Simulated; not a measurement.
# Mg4Ti3N4: one candidate of a structure search, part 3 of 3

The task: take a trial cell of Mg4Ti3N4 to zero force and stress.

DFT PBE, scalar-relativistic, plane waves, PAW. Earlier steps stand in the parts before.

## 4. Final relaxation

The end of the coarse run is made exact in the group found at a tolerance of 0.06 Å and reduced to its primitive cell. The moments had died out, so spin is switched off.

input.yaml reads:

```yaml
crystal:
  lattice:
    - [5.0175042352, 0.0, 0.0]
    - [0.0, 5.0175042352, 0.0]
    - [0.0, 0.0, 5.8524286642]
  atoms:
    - { symbol: Mg, position: [0.3260163378, 0.3260163378, 0.32168632] }
    - { symbol: Mg, position: [0.3260163378, 0.6739836622, 0.67831368] }
    - { symbol: Mg, position: [0.6739836622, 0.3260163378, 0.67831368] }
    - { symbol: Mg, position: [0.6739836622, 0.6739836622, 0.32168632] }
    - { symbol: Ti, position: [0.0, 0.0, 0.5] }
    - { symbol: Ti, position: [0.5, 0.0, 0.0] }
    - { symbol: Ti, position: [0.0, 0.5, 0.0] }
    - { symbol: "N", position: [0.2453133789, 0.2453133789, 0.6807498038] }
    - { symbol: "N", position: [0.7546866211, 0.7546866211, 0.6807498038] }
    - { symbol: "N", position: [0.2453133789, 0.7546866211, 0.3192501962] }
    - { symbol: "N", position: [0.7546866211, 0.2453133789, 0.3192501962] }
basis:
  ecutwfc: 420
kpoints:
  mp_grid: { grid: [8, 8, 6] }
hamiltonian:
  xc: pbe
scf:
  occupations: { method: gaussian, width: 0.1 }
output:
  forces: true
  stress: true
  eigenvalues: true
relax:
  adjacent_minimum: "off"
  f_tol: 0.01
  max_steps: 80
  cell: { stress_tol: 0.05 }
```

The run is started by

```bash
dft run input.yaml --threads 1 --pin off --max-ram 2560MiB --backend cpu --events-out ev --progress --plain --runs-dir out
```

Output:

```text
Warning: RAYON_NUM_THREADS=1 ignored (pool sized by the plan → 1); use --threads N
Engine: dft, x86_64-unknown-linux-gnu
Pseudopotentials: kind: paw
Pseudopotential: Mg, paw, valence charge 10, recommended cutoff 420 eV (normal), Mg.paw
Pseudopotential: Ti, paw, valence charge 12, recommended cutoff 420 eV (normal), Ti.paw
Pseudopotential: N, paw, valence charge 5, recommended cutoff 420 eV (normal), N.paw
Functional definition: PBE
  parameter kappa = 0.804
  parameter beta = 0.06672455060314922
  exchange = pbe_x(kappa = kappa, mu = beta*pi^2/3)
  correlation = pbe_c(beta = beta)
Crystal: 11 atoms, lattice volume = 147.337 Å³
Basis set: ecut = 420 eV, 2871 PW (Γ), exchange–correlation on 72×72×80 points (8 copies of the dense FFT grid, shifted against one another)
Bands: 59, of which v1, the nominal top of the filled ones, is band 48 counted from 1 (47 counted from 0)
Symmetry: 8 space group operations
Space group: P-42m (ITA 111), of the structure as read, at distance tolerance 5.3e-5 Å
k-points: 60 of 384 (time reversal used)
Non-local potential: Mg, projectors of the file, l = 0: 3, l = 1: 2, l = 2: 1
Non-local potential: Ti, projectors of the file, l = 0: 3, l = 1: 2, l = 2: 3, l = 3: 1
Non-local potential: N, projectors of the file, l = 0: 2, l = 1: 2, l = 2: 1
PAW form: soft (Blöchl's): semilocal exchange-correlation on the pseudo side does not see the compensation charge
PAW one-centre angular grid: Mg, 110 points (default); XC on 64 Gauss nodes
PAW one-centre angular grid: Ti, 590 points (default); XC on 64 Gauss nodes
PAW one-centre angular grid: N, 110 points (default); XC on 64 Gauss nodes
Initial density: superposition of atomic densities (neutral atoms: chi_scale 0, normalization atom), corrected by the library's trained network
Initial wavefunctions: pseudopotential atomic-orbital guess
Functional: x = pbe(κ = 0.804, μ = 0.2195149727645171), c = pbe(β = 0.06672455060314922)
SCF iter   1: F=—  HF=-16729.546481 eV  |F-HF|=—  |Δ(HF+E_count)|=         —  Δρ=1.20e-2  dr2=2.39e-1  ethr=1.77e-3  ⟨swp⟩=6.1  Hψ=13242  notcnv=0
preconditioner: auto → Kerker (q_TF=auto, 2.540 Å⁻¹)  [metal: Δε(μ)=0.019 eV  Ē_g=6.758 eV  σ=0.100 eV  W_gap=0.10  n_scr=40 (ndim 8)  ℏωp=19.3 eV  f_vac=0.001  D(μ)=1.99/eV (n_scr^D=6)]
SCF iter   2: F=—  HF=-16729.518638 eV  |F-HF|=—  |Δ(HF+E_count)|=   2.78e-2  Δρ=6.39e-3  dr2=8.27e-2  ethr=2.49e-4  ⟨swp⟩=1.9  Hψ=4619  notcnv=0  defer=6
SCF iter   3: F=—  HF=-16729.509706 eV  |F-HF|=—  |Δ(HF+E_count)|=   8.93e-3  Δρ=1.35e-3  dr2=6.56e-3  ethr=8.62e-5  ⟨swp⟩=2.0  Hψ=4286  notcnv=0  defer=6
SCF iter   4: F=—  HF=-16729.509007 eV  |F-HF|=—  |Δ(HF+E_count)|=   6.99e-4  Δρ=4.75e-4  dr2=8.24e-4  ethr=6.83e-6  ⟨swp⟩=2.0  Hψ=4098  notcnv=0  defer=6
SCF iter   5: F=—  HF=-16729.508901 eV  |F-HF|=—  |Δ(HF+E_count)|=   1.06e-4  Δρ=1.73e-4  dr2=8.28e-5  ethr=8.59e-7  ⟨swp⟩=2.0  Hψ=4319  notcnv=0  defer=6
SCF iter   6: F=—  HF=-16729.508661 eV  |F-HF|=—  |Δ(HF+E_count)|=   2.40e-4  Δρ=6.20e-5  dr2=7.28e-6  ethr=8.62e-8  ⟨swp⟩=2.0  Hψ=4734  notcnv=0  defer=173
SCF iter   7: F=—  HF=-16729.508663 eV  |F-HF|=—  |Δ(HF+E_count)|=   2.44e-6  Δρ=2.36e-5  dr2=9.22e-7  ethr=7.58e-9  ⟨swp⟩=2.2  Hψ=5272  notcnv=0  defer=173
SCF iter   8: F=-16729.508663 eV  HF=-16729.508663 eV  |F-HF|=5.16e-9  |Δ(HF+E_count)|=   2.60e-8  Δρ=6.30e-6  dr2=6.49e-8  ethr=1.04e-10  ⟨swp⟩=8.0  Hψ=15752  notcnv=0
SCF 1 converged in 8 iterations: F = -16729.508663 eV  dr2 = 6.49e-8
relax step   1: F+E_penalty+E_count = -16729.50866299 eV  Δ(F+E_penalty+E_count) = +0.000e0 eV  max|allowed force component| = 2.219e-2 eV/Å  Δτ_max = 0.0000 Å  P = +0.023 GPa  Ω = 147.337 Å³  (8 SCF iters, dr2 threshold 1.00e-7 eV, accepted)
Crystal: 11 atoms, lattice volume = 147.315 Å³
Initial density: handed on by an earlier stage of this run
Initial wavefunctions: those handed on with the density
iter 1 solved again at ethr=2.83e-7 eV; its pass at ethr=3.10e-3 eV (dr2=2.71e-4 eV) is discarded
SCF iter   1: F=—  HF=-16729.509074 eV  |F-HF|=—  |Δ(HF+E_count)|=         —  Δρ=2.70e-4  dr2=2.65e-4  ethr=2.83e-7  ⟨swp⟩=2.1  Hψ=11811  notcnv=0
preconditioner: auto → Kerker (q_TF=auto, 2.540 Å⁻¹)  [metal: Δε(μ)=0.020 eV  Ē_g=6.749 eV  σ=0.100 eV  W_gap=0.11  n_scr=40 (ndim 8)  ℏωp=19.3 eV  f_vac=0.004  D(μ)=2.35/eV (n_scr^D=14)]
SCF iter   2: F=—  HF=-16729.509062 eV  |F-HF|=—  |Δ(HF+E_count)|=   1.26e-5  Δρ=1.34e-4  dr2=8.36e-5  ethr=2.76e-7  ⟨swp⟩=1.1  Hψ=3544  notcnv=0
SCF iter   3: F=—  HF=-16729.508807 eV  |F-HF|=—  |Δ(HF+E_count)|=   2.55e-4  Δρ=2.19e-5  dr2=3.44e-6  ethr=8.71e-8  ⟨swp⟩=2.0  Hψ=4381  notcnv=0
SCF iter   4: F=—  HF=-16729.508804 eV  |F-HF|=—  |Δ(HF+E_count)|=   2.87e-6  Δρ=7.85e-6  dr2=2.51e-7  ethr=3.59e-9  ⟨swp⟩=2.0  Hψ=4919  notcnv=0
iter 5 did not close the SCF: its close was put off for the readings that it lacked (scf_convergence_deferred on its scf_iter line)
SCF iter   5: F=-16729.508804 eV  HF=-16729.508804 eV  |F-HF|=1.26e-8  |Δ(HF+E_count)|=   5.87e-8  Δρ=2.45e-6  dr2=2.57e-8  ethr=2.61e-10  ⟨swp⟩=2.0  Hψ=5114  notcnv=0
SCF iter   6: F=-16729.508804 eV  HF=-16729.508804 eV  |F-HF|=6.62e-10  |Δ(HF+E_count)|=   2.59e-9  Δρ=9.33e-7  dr2=2.98e-9  ethr=2.67e-11  ⟨swp⟩=2.2  Hψ=11879  notcnv=0
SCF 2 converged in 6 iterations: F = -16729.508804 eV  dr2 = 2.98e-9
relax step   2: F+E_penalty+E_count = -16729.50880406 eV  Δ(F+E_penalty+E_count) = -1.411e-4 eV  max|allowed force component| = 4.514e-3 eV/Å  Δτ_max = 0.0018 Å  P = +0.023 GPa  Ω = 147.315 Å³  energy of the carried Pulay correction = +3.370e-5 eV  (6 SCF iters, dr2 threshold 3.08e-8 eV, accepted)
Initial wavefunctions: pseudopotential atomic-orbital guess (no wavefunctions were taken with the density)
iter 1 solved again at ethr=5.45e-7 eV; its pass at ethr=3.10e-3 eV (dr2=5.24e-4 eV) is discarded
SCF iter   1: F=—  HF=-16729.509032 eV  |F-HF|=—  |Δ(HF+E_count)|=         —  Δρ=5.05e-6  dr2=2.80e-8  ethr=5.45e-7  ⟨swp⟩=3.0  Hψ=21649  notcnv=0
eigensolver tolerance schedule: the retry pair's looser diagonalisation over-reported the residual by 18687.39 of it (diagonalisation noise at an unbounded share of the residual, at the tolerance the schedule requests for it); recorded, not acted on — ethr = c·dr2/N_el stays at c = 1.0e-1
preconditioner: auto → Kerker (q_TF=auto, 2.540 Å⁻¹)  [metal: Δε(μ)=0.020 eV  Ē_g=6.751 eV  σ=0.100 eV  W_gap=0.11  n_scr=40 (ndim 8)  ℏωp=19.3 eV  f_vac=0.004  D(μ)=2.35/eV (n_scr^D=14)]
SCF iter   2: F=—  HF=-16729.508786 eV  |F-HF|=—  |Δ(HF+E_count)|=   2.45e-4  Δρ=2.49e-6  dr2=5.43e-9  ethr=2.92e-11  ⟨swp⟩=3.3  Hψ=8602  notcnv=0
SCF iter   3: F=—  HF=-16729.508786 eV  |F-HF|=—  |Δ(HF+E_count)|=   1.86e-9  Δρ=1.70e-6  dr2=2.96e-9  ethr=5.66e-12  ⟨swp⟩=1.0  Hψ=3540  notcnv=0
SCF iter   4: F=—  HF=-16729.508786 eV  |F-HF|=—  |Δ(HF+E_count)|=   2.04e-9  Δρ=3.33e-7  dr2=3.67e-10  ethr=3.08e-12  ⟨swp⟩=2.0  Hψ=4733  notcnv=0
SCF iter   5: F=—  HF=-16729.508786 eV  |F-HF|=—  |Δ(HF+E_count)|=  8.37e-11  Δρ=3.85e-7  dr2=1.48e-10  ethr=1.00e-12  ⟨swp⟩=2.0  Hψ=4478  notcnv=0
SCF iter   6: F=-16729.508786 eV  HF=-16729.508786 eV  |F-HF|=3.64e-12  |Δ(HF+E_count)|=  5.82e-11  Δρ=2.98e-7  dr2=1.03e-10  ethr=1.00e-12  ⟨swp⟩=4.2  Hψ=10855  notcnv=0
SCF 3 converged in 6 iterations: F = -16729.508786 eV  dr2 = 1.03e-10
relax step   3: F+E_penalty+E_count = -16729.50878635 eV  Δ(F+E_penalty+E_count) = +1.771e-5 eV  max|allowed force component| = 4.511e-3 eV/Å  Δτ_max = 0.0000 Å  P = +0.023 GPa  Ω = 147.315 Å³  stress off target by 3.10e-2 GPa  SCF on the basis re-selected at this cell (its energy is not comparable with the rows above)  (6 SCF iters)
basis re-selected at this cell: Δ(F+E_penalty+E_count) = +1.771e-5 eV, ΔP = -0.000 GPa vs the last step (what re-selecting the basis moved, of the pressure what is left beyond the Pulay correction that the steps carried, after the strain that the cell walked since its last selection, with what the two solves' SCF thresholds leave and, on support functions, any second-order correction that the steps lacked; it is no measure of the basis error at this ecutwfc). This SCF's stress stands 3.10e-2 GPa from its target on what of the cell is left free (relax.cell.stress_tol is 5.00e-2 GPa) and its largest allowed force component is 4.51e-3 eV/Å (relax.f_tol is 1.00e-2 eV/Å): within both
SCF converged after 6 iterations
Free energy (F): -16729.508786 eV
Harris-Foulkes:  -16729.508786 eV  (|F-HF|=3.64e-12)
Internal energy: -16729.497042 eV  (E = F + TS)
E sigma→0 (E₀):  -16729.502914 eV
Entropy (-TS):   -0.011744 eV (-1.068 meV/atom)
Fermi energy:    10.244880 eV
--- Per-component energies (eV) ---
  E_band       = -1801.267489
  E_kinetic    = 1634.398540
  E_local      = -9646.625360  (includes V_loc(G=0)·N_el)
  E_nonlocal   = 591.007632
  E_hartree    = 3565.270165
  E_xc         = -649.291737
  E_vxc        = -821.799110  (∫ρ·V_xc dr)
  E_paw        = -4814.903518  (= ΣΔE_a)
  E_vpaw       = -688.790459  (= ΣTr[D̂ρ^β])
  E_aug_tail   = 0.000771  (compensation charges beyond the density's cutoff)
  E_ewald      = -7409.353535
  E_smearing   = -0.011744  (= −TS)
  E_closure    = 0.000000  (closes the sum)
  Σ components = -16729.508786   (vs F -16729.508786, Δ=0.00e0)
--- Forces (eV/Å), atoms counted from 1 ---
  atom   1  Mg     0.00058721     0.00058721     0.00351203
  atom   2  Mg     0.00058721    -0.00058721    -0.00351203
  atom   3  Mg    -0.00058721     0.00058721    -0.00351203
  atom   4  Mg    -0.00058721    -0.00058721     0.00351203
  atom   5  Ti    -0.00000000     0.00000000     0.00000000
  atom   6  Ti    -0.00000000     0.00000000     0.00000000
  atom   7  Ti     0.00000000     0.00000000     0.00000000
  atom   8  N      0.00109987     0.00109987     0.00451062
  atom   9  N     -0.00109987    -0.00109987     0.00451062
  atom  10  N      0.00109987    -0.00109987    -0.00451062
  atom  11  N     -0.00109987     0.00109987    -0.00451062
  max |Σ_I F_I| component: 5.20e-18 eV/Å
--- Stress (GPa, compression-positive) ---
        0.018946       0.000000       0.000000
        0.000000       0.018946      -0.000000
        0.000000      -0.000000       0.031014
  P = ⅓ Tr σ = 0.0230 GPa (0.230 kbar)
--- Band table (eV; the first three rows and the last of 60) ---
  k-point 0: bands = ["-65.2864", "-65.2770", "-65.2670", "-65.2670", "-47.2464", "-47.0415", "-47.0354", "-32.1740", "-32.1530", "-32.0456", "-32.0456", "-32.0278", "-32.0253", "-32.0253", "-32.0133", "-31.9923", "-31.9796", "-31.9796", "-31.9742", "-23.5995", "-23.5995", "-23.5626", "-23.4314", "-23.4314", "-23.3233", "-23.3133", "-23.1639", "-23.1639", "-4.7694", "-3.6832", "-3.5963", "-3.5963", "4.5238", "4.6229", "4.9288", "5.7538", "6.4890", "6.4890", "6.8420", "6.8420", "7.0491", "7.0952", "7.3315", "7.3315", "8.6514", "9.1110", "9.6606", "9.6606", "9.6922", "10.3086", "11.0222", "11.3417", "11.3417", "11.3867", "11.7346", "11.9588", "12.3432", "12.3432", "12.4211"]
  k-point 1: bands = ["-65.2864", "-65.2770", "-65.2670", "-65.2670", "-47.2464", "-47.0415", "-47.0354", "-32.1741", "-32.1530", "-32.0456", "-32.0456", "-32.0280", "-32.0254", "-32.0254", "-32.0137", "-31.9920", "-31.9795", "-31.9795", "-31.9740", "-23.5994", "-23.5994", "-23.5622", "-23.4316", "-23.4316", "-23.3239", "-23.3133", "-23.1639", "-23.1639", "-4.7429", "-3.7133", "-3.5965", "-3.5965", "4.5951", "4.6720", "4.8760", "5.7751", "6.4900", "6.4900", "6.8432", "6.8539", "6.8539", "6.9236", "7.3191", "7.3191", "8.6809", "9.3337", "9.6098", "9.6098", "9.8409", "10.3408", "11.1666", "11.3969", "11.4040", "11.4040", "11.7343", "11.9623", "12.3687", "12.3687", "12.3720"]
  k-point 2: bands = ["-65.2863", "-65.2770", "-65.2670", "-65.2670", "-47.2464", "-47.0415", "-47.0354", "-32.1742", "-32.1530", "-32.0456", "-32.0456", "-32.0282", "-32.0257", "-32.0257", "-32.0143", "-31.9913", "-31.9792", "-31.9792", "-31.9736", "-23.5991", "-23.5991", "-23.5614", "-23.4319", "-23.4319", "-23.3249", "-23.3133", "-23.1639", "-23.1639", "-4.6847", "-3.7790", "-3.5968", "-3.5968", "4.7474", "4.7665", "4.8317", "5.7881", "6.4871", "6.4922", "6.4922", "6.5717", "6.8779", "6.8779", "7.2942", "7.2942", "8.8578", "9.4025", "9.5141", "9.5141", "10.2323", "10.6823", "11.4086", "11.4662", "11.5399", "11.5399", "11.7301", "11.9786", "12.2352", "12.3884", "12.3884"]
  k-point 59: bands = ["-65.2862", "-65.2770", "-65.2671", "-65.2671", "-47.2464", "-47.0384", "-47.0384", "-32.1752", "-32.1525", "-32.0452", "-32.0452", "-32.0285", "-32.0285", "-32.0275", "-32.0101", "-31.9896", "-31.9797", "-31.9797", "-31.9746", "-23.6004", "-23.6004", "-23.5636", "-23.4526", "-23.4059", "-23.3183", "-23.3183", "-23.1926", "-23.1397", "-4.0318", "-3.8512", "-3.8236", "-3.8236", "4.4428", "4.4876", "4.4876", "4.6366", "6.0257", "6.6266", "6.6947", "6.6947", "6.9510", "7.4384", "7.4384", "7.6781", "9.5712", "10.1046", "10.1046", "10.3371", "11.1236", "11.1236", "11.2625", "11.3988", "11.4187", "11.4187", "11.4983", "12.1278", "12.1278", "12.1456", "12.5015"]
--- Relaxed structure (2 steps of the walk, 2 accepted, 1 SCFs on fresh bases) ---
  F+E_penalty+E_count = -16729.50878635 eV   max|allowed force component| = 4.511e-3 eV/Å   (the final SCF, on the basis selected at the relaxed cell)
  cell:  # Å, volume = 147.3151 Å³
    - [5.018128493844894, 0.0, 0.0]
    - [0.0, 5.018128493844894, -7.318425957146421e-34]
    - [0.0, -8.536229137178156e-34, 5.8501044573304055]
  atoms:
    - { symbol: Mg, position: [0.3259292689972599, 0.3259292689972599, 0.3213964511394259] }
    - { symbol: Mg, position: [0.3259292689972599, 0.6740707310027404, 0.6786035488605744] }
    - { symbol: Mg, position: [0.6740707310027404, 0.3259292689972599, 0.6786035488605744] }
    - { symbol: Mg, position: [0.6740707310027404, 0.6740707310027404, 0.3213964511394259] }
    - { symbol: Ti, position: [5.893198844009923e-21, 1.9643996146699777e-21, 0.5000000000000001] }
    - { symbol: Ti, position: [0.5000000000000001, 1.9643996146699777e-21, 4.210381685865104e-21] }
    - { symbol: Ti, position: [5.893198844009933e-21, 0.5000000000000001, 4.210381685865103e-21] }
    - { symbol: N, position: [0.24542719644161676, 0.24542719644161676, 0.6806747585707923] }
    - { symbol: N, position: [0.7545728035583834, 0.7545728035583834, 0.6806747585707923] }
    - { symbol: N, position: [0.24542719644161676, 0.7545728035583834, 0.31932524142920793] }
    - { symbol: N, position: [0.7545728035583834, 0.24542719644161676, 0.31932524142920793] }
```

It took 2.6 min on 1 thread of Intel Xeon at 2.70GHz, shared host; peak memory 0.66 GiB.

Relaxation path:

| step | energy from step 1 (eV/cell) | largest force component (eV/Å) | pressure (GPa) | volume (Å³) |
| --- | --- | --- | --- | --- |
| 1 | 0.0000 | 0.0222 | 0.02 | 147.34 |
| 2 | -0.0001 | 0.0045 | 0.02 | 147.32 |
| 3 | -0.0001 | 0.0045 | 0.02 | 147.32 |

Step 1 is the start. Step 3 repeats the geometry before it on a plane-wave basis chosen anew for that cell, so its energy need not be comparable with the rows above.

|  | before | after | change |
| --- | --- | --- | --- |
| a (Å) | 5.018 | 5.018 | 0.0 % |
| b (Å) | 5.018 | 5.018 | 0.0 % |
| c (Å) | 5.852 | 5.850 | 0.0 % |
| volume (Å³/atom) | 13.39 | 13.39 | 0.0 % |
| shortest distance (Å) | 2.037 | 2.037 | 0.0 % |
| space group (0.01 Å) | P-42m | P-42m | same |

The run keeps the 8 symmetry operations of the start, so it could not have lowered the symmetry.

## 5. The same system, input altered

input.yaml reads:

```yaml
crystal:
  lattice:
    - [5.0181284938, 0.0, 0.0]
    - [0.0, 5.0181284938, 0.0]
    - [0.0, 0.0, 5.8501044573]
  atoms:
    - { symbol: Mg, position: [0.325929269, 0.325929269, 0.3213964511] }
    - { symbol: Mg, position: [0.325929269, 0.674070731, 0.6786035489] }
    - { symbol: Mg, position: [0.674070731, 0.325929269, 0.6786035489] }
    - { symbol: Mg, position: [0.674070731, 0.674070731, 0.3213964511] }
    - { symbol: Ti, position: [0.0, 0.0, 0.5] }
    - { symbol: Ti, position: [0.5, 0.0, 0.0] }
    - { symbol: Ti, position: [0.0, 0.5, 0.0] }
    - { symbol: "N", position: [0.2454271964, 0.2454271964, 0.6806747586] }
    - { symbol: "N", position: [0.7545728036, 0.7545728036, 0.6806747586] }
    - { symbol: "N", position: [0.2454271964, 0.7545728036, 0.3193252414] }
    - { symbol: "N", position: [0.7545728036, 0.2454271964, 0.3193252414] }
basis:
  ecutwfc: 420
kpoints:
  mp_grid: { grid: [8, 8, 6] }
hamiltonian:
  xc: pbe
scf:
  occupations: { method: gaussian, width: 0.1 }
  n_extra_bands: 32
output:
  forces: true
  eigenvalues: true
  stress: true
total_charge: 1
```

The run is started by

```bash
dft run input.yaml --threads 1 --pin off --max-ram 2560MiB --backend cpu --events-out ev --progress --plain --runs-dir out
```

Output, shortened:

```text
Warning: RAYON_NUM_THREADS=1 ignored (pool sized by the plan → 1); use --threads N
scf.n_extra_bands = 32 over 48 filled bands (N_el = 95.0): the run solves 80 bands
[...]
[... 4 set-up lines as earlier in the session ...]
[...]
  atom   5  Ti     0.00000000     0.00000000     0.00000000
  atom   6  Ti    -0.00000000     0.00000000     0.00000000
  atom   7  Ti     0.00000000     0.00000000     0.00000000
  atom   8  N     -0.17262735    -0.17262735     0.45891499
[...]
--- Stress (GPa, compression-positive) ---
        4.449148       0.000000       0.000000
        0.000000       4.449148      -0.000000
        0.000000      -0.000000       4.255456
  P = ⅓ Tr σ = 4.3846 GPa (43.846 kbar)
--- Band table (eV; the first three rows and the last of 60) ---
[...]
```

Wall time 59 s (1 thread of Intel Xeon at 2.70GHz, shared host); peak memory 0.78 GiB.

## 6. Can this result be trusted?

The run converged and reported no error. Convergence says nothing about whether the input makes sense.

The suspect setting: total_charge is 1. The typed charge changes the electron count, so this is no longer the system that was meant.

The way back: delete total_charge (the default then holds).

```csv
run,ending,energy change,pressure (GPa),gap (eV),force (eV/Å),cycles,time
step 4,converged,-,0.0,0.00,0.00,-,2.6 min
altered,converged,not comparable,4.4,0.00,0.52,9,59 s
```

A change of charge puts the total energy on another scale; the pressure goes from 0.0 to 4.4 GPa and the largest force goes from 0.00 to 0.52 eV/Å. A charged periodic cell is neutralised by a uniform background, so its energy and pressure also depend on the cell's size.

## 7. Results

This closing draws on all 3 parts. Changes of volume or cell count from the first structure of part 1.

```
                                                              quantity                                                                      value
                                symmetry at the end (tolerance 0.05 Å)                                                space group P-42m (No. 111)
                                                     conventional cell  a = 5.018 Å, b = 5.018 Å, c = 5.850 Å, α = 90.00°, β = 90.00°, γ = 90.00°
                                                                volume                                                              13.39 Å³/atom
energy over the elements (uncorrected; H, N, O, F and Cl as molecules)                                                              +0.07 eV/atom
                                                       gap on the mesh                                                               none (metal)
```

What this shows: The symmetry goes from space group P-43m (No. 215) to space group P-42m (No. 111), and the volume per atom grows by 9.7 % from the first guess. With a positive formation energy it can't be a ground state. No finished test with a distortion of lower symmetry is shown, so the end may be a saddle point. Other magnetic orders were not searched.
